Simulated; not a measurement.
# Molecular dynamics of KYNb$_{6}$Cl$_{18}$

Input:

```yaml
accuracy: low
crystal:
  lattice:
    - [4.807698, 2.775726, 8.781124]
    - [-4.807698, 2.775726, 8.781124]
    - [0.0, -5.551452, 8.781124]
  atoms:
    - { symbol: K, position: [0.22199, 0.22199, 0.22199] }
    - { symbol: "Y", position: [0.498533, 0.498533, 0.498533] }
    - { symbol: Nb, position: [0.149884, 0.913103, 0.79862] }
    - { symbol: Nb, position: [0.79862, 0.149884, 0.913103] }
    - { symbol: Nb, position: [0.913103, 0.79862, 0.149884] }
    - { symbol: Nb, position: [0.850543, 0.085868, 0.20217] }
    - { symbol: Nb, position: [0.20217, 0.850543, 0.085868] }
    - { symbol: Nb, position: [0.085868, 0.20217, 0.850543] }
    - { symbol: Cl, position: [0.416235, 0.725244, 0.860873] }
    - { symbol: Cl, position: [0.860873, 0.416235, 0.725244] }
    - { symbol: Cl, position: [0.725244, 0.860873, 0.416235] }
    - { symbol: Cl, position: [0.58321, 0.275399, 0.139067] }
    - { symbol: Cl, position: [0.139067, 0.58321, 0.275399] }
    - { symbol: Cl, position: [0.275399, 0.139067, 0.58321] }
    - { symbol: Cl, position: [0.343551, 0.807603, 0.527398] }
    - { symbol: Cl, position: [0.527398, 0.343551, 0.807603] }
    - { symbol: Cl, position: [0.807603, 0.527398, 0.343551] }
    - { symbol: Cl, position: [0.657404, 0.19477, 0.469316] }
    - { symbol: Cl, position: [0.469316, 0.657404, 0.19477] }
    - { symbol: Cl, position: [0.19477, 0.469316, 0.657404] }
    - { symbol: Cl, position: [0.938345, 0.073839, 0.659847] }
    - { symbol: Cl, position: [0.659847, 0.938345, 0.073839] }
    - { symbol: Cl, position: [0.073839, 0.659847, 0.938345] }
    - { symbol: Cl, position: [0.062481, 0.925311, 0.340535] }
    - { symbol: Cl, position: [0.340535, 0.062481, 0.925311] }
    - { symbol: Cl, position: [0.925311, 0.340535, 0.062481] }
basis:
  ecutwfc: 420.0
kpoints:
  mp_grid: { grid: [1, 1, 1] }
hamiltonian:
  xc: pbe
scf:
  occupations: { method: fermi_dirac, width: 0.05 }
  lower_state_search: "off"
md:
  timestep: 3.0
  n_steps: 390
  ensemble: nvt_nose_hoover
  temperature: 700.0
  initial_velocities: maxwell_boltzmann
  seed: 964540
  nose_hoover: { tau: 200.0, chain_length: 3 }
```

Command:

```bash
$ dft run input.yaml --threads 2 --pin off --max-ram 5120MiB --backend cpu --events-out ev --progress --plain --runs-dir out
```

It starts from an unrelaxed structure (largest force component 0.84 eV/Å).

Output, in part (step lines):

```
md step     0: t =     0.00 fs  T =   700.0 K  F+E_penalty+E_count = -52169.96748901 eV  E_kin = 2.262050 eV  conserved = -52167.70543903 eV  (14 SCF iters)
md step     1: t =     3.00 fs  T =   699.1 K  F+E_penalty+E_count = -52169.96450139 eV  E_kin = 2.259005 eV  conserved = -52167.70549669 eV  (12 SCF iters)
md step     2: t =     6.00 fs  T =   693.2 K  F+E_penalty+E_count = -52169.94567223 eV  E_kin = 2.240092 eV  conserved = -52167.70558251 eV  (12 SCF iters)
md step     3: t =     9.00 fs  T =   682.1 K  F+E_penalty+E_count = -52169.90986974 eV  E_kin = 2.204217 eV  conserved = -52167.70566861 eV  (12 SCF iters)
md step     4: t =    12.00 fs  T =   665.5 K  F+E_penalty+E_count = -52169.85606912 eV  E_kin = 2.150409 eV  conserved = -52167.70571490 eV  (12 SCF iters)
md step     5: t =    15.00 fs  T =   643.2 K  F+E_penalty+E_count = -52169.78396378 eV  E_kin = 2.078426 eV  conserved = -52167.70567716 eV  (6 SCF iters)
md step     6: t =    18.00 fs  T =   615.6 K  F+E_penalty+E_count = -52169.69460589 eV  E_kin = 1.989381 eV  conserved = -52167.70552198 eV  (5 SCF iters)
md step     7: t =    21.00 fs  T =   583.7 K  F+E_penalty+E_count = -52169.59087935 eV  E_kin = 1.886191 eV  conserved = -52167.70524077 eV  (4 SCF iters)
[... lines left out ...]
md step   390: t =  1170.00 fs  T =   681.8 K  F+E_penalty+E_count = -52168.31545400 eV  E_kin = 2.203297 eV  conserved = -52167.70281443 eV  (11 SCF iters)
```

The steps, from the saved trajectory:

| time (fs) | T (K) | potential energy less start (eV) | conserved less start (meV/atom) |
| --- | --- | --- | --- |
| 0 | 700 | 0.000 | 0.00 |
| 39 | 397 | 0.985 | 0.06 |
| 78 | 345 | 1.189 | 0.04 |
| 117 | 542 | 0.655 | 0.01 |
| 156 | 402 | 1.253 | 0.11 |
| 195 | 556 | 0.928 | 0.06 |
| 234 | 590 | 0.981 | 0.03 |
| 273 | 414 | 1.663 | 0.09 |
| 312 | 593 | 1.180 | 0.08 |
| 351 | 569 | 1.376 | 0.16 |
| 390 | 676 | 1.131 | 0.09 |
| 429 | 647 | 1.313 | 0.06 |
| 468 | 681 | 1.292 | 0.03 |
| 507 | 662 | 1.448 | 0.09 |
| 546 | 645 | 1.613 | 0.13 |
| 585 | 638 | 1.744 | 0.14 |
| 624 | 713 | 1.617 | 0.07 |
| 663 | 756 | 1.593 | 0.07 |
| 702 | 721 | 1.829 | 0.18 |
| 741 | 831 | 1.574 | 0.15 |
| 780 | 606 | 2.371 | 0.22 |
| 819 | 878 | 1.548 | 0.06 |
| 858 | 801 | 1.843 | 0.11 |
| 897 | 767 | 1.975 | 0.15 |
| 936 | 897 | 1.556 | 0.11 |
| 975 | 704 | 2.139 | 0.17 |
| 1014 | 645 | 2.271 | 0.18 |
| 1053 | 743 | 1.891 | 0.16 |
| 1092 | 833 | 1.471 | 0.07 |
| 1131 | 687 | 1.796 | 0.06 |
| 1170 | 682 | 1.652 | 0.10 |

All steps were run. The conserved energy stayed within 0.23 meV per atom of its start (net change 0.1 meV per atom), so the integration is sound. A run of 1.2 ps of so small a system gives no equilibrium averages. Limits of this set-up: coarse k mesh, low accuracy level.

Mean squared displacements from the first frame to the last, about the centre of mass: K 0.07 Å², Y 0.02 Å², Nb 0.03 Å², Cl 0.09 Å².

Last frame:

```xyz
26
Lattice="4.8077 2.7757 8.7811 -4.8077 2.7757 8.7811 0.0000 -5.5515 8.7811" Properties=species:S:1:pos:R:3
K 0.267 -0.003 5.840
Y -0.156 0.004 13.140
Nb -3.483 -1.539 16.334
Nb 3.235 -2.369 16.349
Nb 0.527 3.727 16.310
Nb 3.562 1.446 9.864
Nb -3.158 2.349 10.170
Nb -0.554 -3.952 9.973
Cl -1.392 -1.625 17.707
Cl 2.449 -0.225 17.320
Cl -0.809 2.148 17.331
Cl 1.466 1.762 8.626
Cl -2.109 0.433 8.729
Cl 0.746 -2.210 8.592
Cl -2.317 0.406 14.900
Cl 0.603 -1.826 14.830
Cl 1.570 1.830 14.664
Cl 1.890 -0.041 11.445
Cl -1.334 2.116 11.998
Cl -1.381 -1.812 11.941
Cl 4.319 -0.781 14.772
Cl -1.246 4.197 14.661
Cl -2.708 -3.271 14.883
Cl -4.143 0.621 11.583
Cl 1.328 -3.972 11.521
Cl 2.829 3.129 11.680
```

Run time: 17 min on 2 threads of Intel(R) Xeon(R) Platinum 8488C (Sapphire Rapids), on a shared host, peak memory 0.89 GiB.
